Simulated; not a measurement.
# CH3BrOSn: one molecule under many settings

Aim: run CH3BrOSn under a spread of inputs, and see what each costs and gives.

Program: an electronic-structure code, Gaussian basis. Level of theory: the settings change from run to run. These are calculated values, not measurements.

**1. The molecule**

The geometry comes from an earlier relaxation with PBE0-D4 in a triple-zeta def2 set; it is a stationary point, not always the lowest conformer. Sn takes a core potential in def2 sets; no spin-orbit term is included.

7 atoms, charge 0, spin multiplicity 1.

Atoms are counted from 1 here; the program's logs count them from 0.

Bond lengths: C1–O2 1.405 Å, C1–H5 1.095 Å, C1–H6 1.095 Å, C1–H7 1.095 Å, O2–Sn3 1.958 Å, Sn3–Br4 2.546 Å. Angles: O2–C1–H5 109.5°, O2–C1–H6 112.5°, O2–C1–H7 109.5°, H5–C1–H6 108.5°, H5–C1–H7 108.1°, H6–C1–H7 108.5°, C1–O2–Sn3 132.6°, O2–Sn3–Br4 99.3°.

Geometry (Å):

```xyz
7
charge 0, multiplicity 1
C    -0.54141    0.46799    0.53819
O     0.64151    0.84195   -0.12022
Sn    1.86645   -0.12928   -1.29847
Br    0.69301   -2.38815   -1.33771
H    -1.36283    1.11416    0.21074
H    -0.81912   -0.57349    0.34355
H    -0.41640    0.59873    1.61833
```

**2. B2GP-PLYP/def2-TZVPP**

This run has high accuracy.

The input, in.yaml:

```yaml
crystal:
  periodic: [false, false, false]
  atoms:
    - {symbol: C, position_ang: [-0.541409, 0.467991, 0.538185]}
    - {symbol: O, position_ang: [0.641507, 0.841948, -0.120220]}
    - {symbol: Sn, position_ang: [1.866446, -0.129282, -1.298474]}
    - {symbol: Br, position_ang: [0.693006, -2.388154, -1.337714]}
    - {symbol: H, position_ang: [-1.362831, 1.114155, 0.210741]}
    - {symbol: H, position_ang: [-0.819115, -0.573486, 0.343551]}
    - {symbol: H, position_ang: [-0.416404, 0.598729, 1.618331]}
basis:
  gaussian: {orbitals: def2-TZVPP}
hamiltonian: {xc: {name: B2GP-PLYP}}
accuracy: high
output: {forces: true}
```

On the command line:

```console
> dft run in.yaml --threads 4 --pin off --events-out ev --progress --plain --max-ram 10444MiB
```

Output, shortened:

```text
Functional definition: B2GP-PLYP
  name "B2GP-PLYP"
  cite "Karton, Tarnopolsky, Lamère, Schatz & Martin, J. Phys. Chem. A 112, 12868 (2008) doi:10.1021/jp801805p"
  cite "Becke, Phys. Rev. A 38, 3098 (1988) doi:10.1103/PhysRevA.38.3098"
  cite "Lee, Yang & Parr, Phys. Rev. B 37, 785 (1988) doi:10.1103/PhysRevB.37.785"
[...]
3532 factors; integrals over basis functions are off by at most 3.6e-8 eV
[...]
mean field -78978.97642886 eV, -2902.4238498877 hartree, gradient 1.1e-8 eV, S^2 0.000000; 0 other end points of the search recorded, 0 dependent functions left out
15 core orbitals not correlated: weight in the atoms' cores, before any rotation towards them, 1.000 or more for the frozen orbitals, at most 0.000 for the correlated occupied ones
reference -78978.97644716 eV, -2902.4238505601 hartree; 22, 22 occupied and 165, 165 virtual orbitals, 3532 factors
second order -30.88958237 eV of doubles, -0.00000000 eV of singles
[...]
Total energy: -78990.09669681 eV, -2902.8325121973 hartree
Atom 0 at    -0.541409     0.467991     0.538185 Å, force    -0.450220    -0.114826     0.259901 eV/Å
Atom 1 at     0.641507     0.841948    -0.120220 Å, force     0.242366     0.077671    -0.134105 eV/Å
Atom 2 at     1.866446    -0.129282    -1.298474 Å, force     0.015537     0.008138    -0.007816 eV/Å
Atom 3 at     0.693006    -2.388154    -1.337714 Å, force    -0.000553    -0.025760    -0.008917 eV/Å
Atom 4 at    -1.362831     1.114155     0.210741 Å, force     0.148388    -0.112132     0.050756 eV/Å
Atom 5 at    -0.819115    -0.573486     0.343551 Å, force     0.058593     0.190457     0.030235 eV/Å
Atom 6 at    -0.416404     0.598729     1.618331 Å, force    -0.014111    -0.023548    -0.190053 eV/Å
Dipole moment:     0.243985     0.327098    -0.043823 e Å
```

Wall time 15 s (4 threads of AMD EPYC 9R45, shared host); peak memory 1.3 GiB.

Largest force 0.532 eV/Å, dipole 1.97 D.

**3. revPBE0/def2-mTZVP**

Set apart from the defaults: charge +1, multiplicity 2, restricted open-shell orbitals, D3(BJ) with three-body dispersion.

in.yaml: that of step 2 with these lines changed.

```diff
@@ -11,5 +11,6 @@
 basis:
-  gaussian: {orbitals: def2-TZVPP}
-hamiltonian: {xc: {name: B2GP-PLYP}}
-accuracy: high
+  gaussian: {orbitals: def2-mTZVP}
+total_charge: 1
+magnetization: {spin_polarized: false, initial_magnetization: 1}
+hamiltonian: {xc: {name: revPBE0}, dispersion: d3bjatm}
 output: {forces: true}
```

Same command.

Output, shortened:

```text
Functional definition: revPBE0
  name "revPBE0"
  cite "Zhang & Yang, Phys. Rev. Lett. 80, 890 (1998) doi:10.1103/PhysRevLett.80.890"
  cite "Adamo & Barone, J. Chem. Phys. 110, 6158 (1999) doi:10.1063/1.478522"
  cite "Perdew, Burke & Ernzerhof, Phys. Rev. Lett. 77, 3865 (1996) doi:10.1103/PhysRevLett.77.3865"
[...]
1247 factors; integrals over basis functions are off by at most 1.1e-3 eV
[...]
mean field -78999.01145385 eV, -2903.1601234760 hartree, gradient 3.3e-7 eV, S^2 0.750000; 9 other end points of the search recorded, 0 dependent functions left out
[...]
reference -78999.01149156 eV, -2903.1601248618 hartree; 37, 36 occupied and 87, 88 virtual orbitals, 1247 factors
Total energy: -78999.36319829 eV, -2903.1730498456 hartree
Atom 0 at    -0.541409     0.467991     0.538185 Å, force    -0.589756    -0.307627     0.291157 eV/Å
Atom 1 at     0.641507     0.841948    -0.120220 Å, force     0.378572     1.055182     0.127749 eV/Å
Atom 2 at     1.866446    -0.129282    -1.298474 Å, force    -0.570156    -0.880274     0.061778 eV/Å
Atom 3 at     0.693006    -2.388154    -1.337714 Å, force     0.489203     0.143598    -0.276362 eV/Å
Atom 4 at    -1.362831     1.114155     0.210741 Å, force     0.122717    -0.029577    -0.249309 eV/Å
Atom 5 at    -0.819115    -0.573486     0.343551 Å, force    -0.083486     0.120006     0.098480 eV/Å
Atom 6 at    -0.416404     0.598729     1.618331 Å, force     0.252906    -0.101308    -0.053493 eV/Å
Dipole moment:     0.208033     0.510515     0.047219 e Å
```

Wall time 6.5 s (4 threads of AMD EPYC 9R45, shared host); peak memory 0.55 GiB.

Largest force 1.128 eV/Å.

**4. SVWN5/def2-SVP**

Options: charge +1, multiplicity 2, coordinates scaled by 0.92, a grid of angular degree 47.

The input, in.yaml:

```yaml
crystal:
  periodic: [false, false, false]
  atoms:
    - {symbol: C, position_ang: [-0.498096, 0.430552, 0.495131]}
    - {symbol: O, position_ang: [0.590186, 0.774592, -0.110603]}
    - {symbol: Sn, position_ang: [1.717131, -0.118940, -1.194596]}
    - {symbol: Br, position_ang: [0.637566, -2.197102, -1.230697]}
    - {symbol: H, position_ang: [-1.253805, 1.025023, 0.193882]}
    - {symbol: H, position_ang: [-0.753585, -0.527607, 0.316067]}
    - {symbol: H, position_ang: [-0.383092, 0.550831, 1.488865]}
basis:
  gaussian: {orbitals: def2-SVP, final_grid: {core_spheres: 20, valence_spheres: 16, degree: 47}}
total_charge: 1
magnetization: {spin_polarized: true, initial_magnetization: 1}
hamiltonian: {xc: {name: SVWN5}}
output: {forces: true}
```

The command is unchanged.

Output, shortened:

```text
Functional definition: SVWN5
  name "SVWN5"
  cite "Dirac, Proc. Camb. Phil. Soc. 26, 376 (1930) doi:10.1017/S0305004100016108"
  cite "Slater, Phys. Rev. 81, 385 (1951) doi:10.1103/PhysRev.81.385"
  cite "Vosko, Wilk & Nusair, Can. J. Phys. 58, 1200 (1980) doi:10.1139/p80-159"
[...]
1111 factors; their error is unknown
[...]
mean field -78860.45588545 eV, -2898.0683002536 hartree, gradient 5.1e-6 eV, S^2 0.751093; 8 other end points of the search recorded, 0 dependent functions left out
[...]
reference -78860.45591649 eV, -2898.0683013940 hartree; 37, 36 occupied and 64, 65 virtual orbitals, 1111 factors
Total energy: -78860.45591649 eV, -2898.0683013940 hartree
Atom 0 at    -0.498096     0.430552     0.495131 Å, force    -0.219987    -0.108535     0.117450 eV/Å
Atom 1 at     0.590186     0.774592    -0.110603 Å, force     1.666337     4.735207     0.605692 eV/Å
Atom 2 at     1.717131    -0.118940    -1.194596 Å, force     3.828843    -1.039465    -2.950179 eV/Å
Atom 3 at     0.637566    -2.197102    -1.230697 Å, force    -0.601055    -2.286168    -0.434256 eV/Å
Atom 4 at    -1.253805     1.025023     0.193882 Å, force    -3.607345     2.612173    -1.422565 eV/Å
Atom 5 at    -0.753585    -0.527607     0.316067 Å, force    -1.530187    -4.307694    -0.550825 eV/Å
Atom 6 at    -0.383092     0.550831     1.488865 Å, force     0.463394     0.394481     4.634682 eV/Å
Dipole moment:     0.070288     0.409732     0.102727 e Å
```

Wall time 1.3 s (4 threads of AMD EPYC 9R45, shared host).

Largest force 5.056 eV/Å, ⟨S²⟩ 0.751.

**5. B3LYP5/def2-mTZVP**

This run has the search for lower states set to light.

The input, in.yaml:

```yaml
crystal:
  periodic: [false, false, false]
  atoms:
    - {symbol: C, position_ang: [-0.541409, 0.467991, 0.538185]}
    - {symbol: O, position_ang: [0.641507, 0.841948, -0.120220]}
    - {symbol: Sn, position_ang: [1.866446, -0.129282, -1.298474]}
    - {symbol: Br, position_ang: [0.693006, -2.388154, -1.337714]}
    - {symbol: H, position_ang: [-1.362831, 1.114155, 0.210741]}
    - {symbol: H, position_ang: [-0.819115, -0.573486, 0.343551]}
    - {symbol: H, position_ang: [-0.416404, 0.598729, 1.618331]}
basis:
  gaussian: {orbitals: def2-mTZVP}
hamiltonian: {xc: {name: B3LYP5}}
scf: {lower_state_search: light}
output: {forces: true}
```

Launched as before.

Output, shortened:

```text
Functional definition: B3LYP5
  name "B3LYP5"
  cite "Stephens, Devlin, Chabalowski & Frisch, J. Phys. Chem. 98, 11623 (1994) doi:10.1021/j100096a001"
  cite "Becke, Phys. Rev. A 38, 3098 (1988) doi:10.1103/PhysRevA.38.3098"
  cite "Lee, Yang & Parr, Phys. Rev. B 37, 785 (1988) doi:10.1103/PhysRevB.37.785"
  cite "Vosko, Wilk & Nusair, Can. J. Phys. 58, 1200 (1980) doi:10.1139/p80-159"
[...]
1247 factors; integrals over basis functions are off by at most 1.1e-3 eV
[...]
mean field -79008.98192105 eV, -2903.5265313871 hartree, gradient 8.0e-5 eV, S^2 0.000000; 0 other end points of the search recorded, 0 dependent functions left out
[...]
reference -79008.98217658 eV, -2903.5265407777 hartree; 37, 37 occupied and 87, 87 virtual orbitals, 1247 factors
Total energy: -79008.98217658 eV, -2903.5265407777 hartree
Atom 0 at    -0.541409     0.467991     0.538185 Å, force    -0.425862    -0.094666     0.250888 eV/Å
Atom 1 at     0.641507     0.841948    -0.120220 Å, force    -0.028015     0.446371     0.182396 eV/Å
Atom 2 at     1.866446    -0.129282    -1.298474 Å, force     0.671745     0.061055    -0.429137 eV/Å
Atom 3 at     0.693006    -2.388154    -1.337714 Å, force    -0.181023    -0.452089    -0.043859 eV/Å
Atom 4 at    -1.362831     1.114155     0.210741 Å, force    -0.002333    -0.013805     0.021021 eV/Å
Atom 5 at    -0.819115    -0.573486     0.343551 Å, force    -0.011330     0.055500     0.027819 eV/Å
Atom 6 at    -0.416404     0.598729     1.618331 Å, force    -0.023184    -0.002366    -0.009128 eV/Å
Dipole moment:     0.232328     0.328744    -0.035388 e Å
```

It took 1.1 s on 4 threads of AMD EPYC 9R45, shared host.

Largest force 0.799 eV/Å, dipole 1.94 D.

**6. wB97X/def2-TZVPP**

Set apart from the defaults: unrestricted orbitals, relativity set to none.

in.yaml: that of step 5 with these lines changed.

```diff
@@ -11,5 +11,5 @@
 basis:
-  gaussian: {orbitals: def2-mTZVP}
-hamiltonian: {xc: {name: B3LYP5}}
-scf: {lower_state_search: light}
+  gaussian: {orbitals: def2-TZVPP}
+magnetization: {spin_polarized: true, initial_magnetization: 0}
+hamiltonian: {xc: {name: wB97X}, pseudopotentials: {relativity: none}}
 output: {forces: true}
```

The command is unchanged.

Output, shortened:

```text
Functional definition: wB97X
  name "wB97X"
  cite "Chai & Head-Gordon, J. Chem. Phys. 128, 084106 (2008) doi:10.1063/1.2834918"
  cite "Becke, J. Chem. Phys. 107, 8554 (1997) doi:10.1063/1.475007"
[...]
  # The coefficients of nought are those of the uniform gas.
[...]
      + exact_x_lr(omega)
[...]
      + integral(e_c_pw_opposite_spin*poly(b97_u_opposite, 1, cos1, cos2, cos3, cos4))
1348 factors; their error is unknown
262 factors; integrals over basis functions are off by at most 3.7e-5 eV
[...]
mean field -79015.31941566 eV, -2903.7594300185 hartree, gradient 5.6e-5 eV, S^2 0.000000; 0 other end points of the search recorded, 0 dependent functions left out
[...]
reference -79015.31938193 eV, -2903.7594287788 hartree; 37, 37 occupied and 165, 165 virtual orbitals, 1348 factors
Total energy: -79015.31938193 eV, -2903.7594287788 hartree
Atom 0 at    -0.541409     0.467991     0.538185 Å, force    -0.208283     0.013309     0.144130 eV/Å
Atom 1 at     0.641507     0.841948    -0.120220 Å, force     0.154407    -0.033270    -0.115558 eV/Å
Atom 2 at     1.866446    -0.129282    -1.298474 Å, force    -0.019699     0.002811     0.013887 eV/Å
Atom 3 at     0.693006    -2.388154    -1.337714 Å, force     0.017623     0.034138     0.000812 eV/Å
Atom 4 at    -1.362831     1.114155     0.210741 Å, force     0.052684    -0.050572     0.022380 eV/Å
Atom 5 at    -0.819115    -0.573486     0.343551 Å, force     0.015355     0.048791     0.007430 eV/Å
Atom 6 at    -0.416404     0.598729     1.618331 Å, force    -0.012087    -0.015206    -0.073080 eV/Å
Dipole moment:     0.253673     0.327901    -0.050036 e Å
```

It took 5.5 s on 4 threads of AMD EPYC 9R45, shared host; peak memory 1 GiB.

Largest force 0.254 eV/Å, dipole 2.01 D, ⟨S²⟩ 0.000.

(Continued in part 2 of 2.)
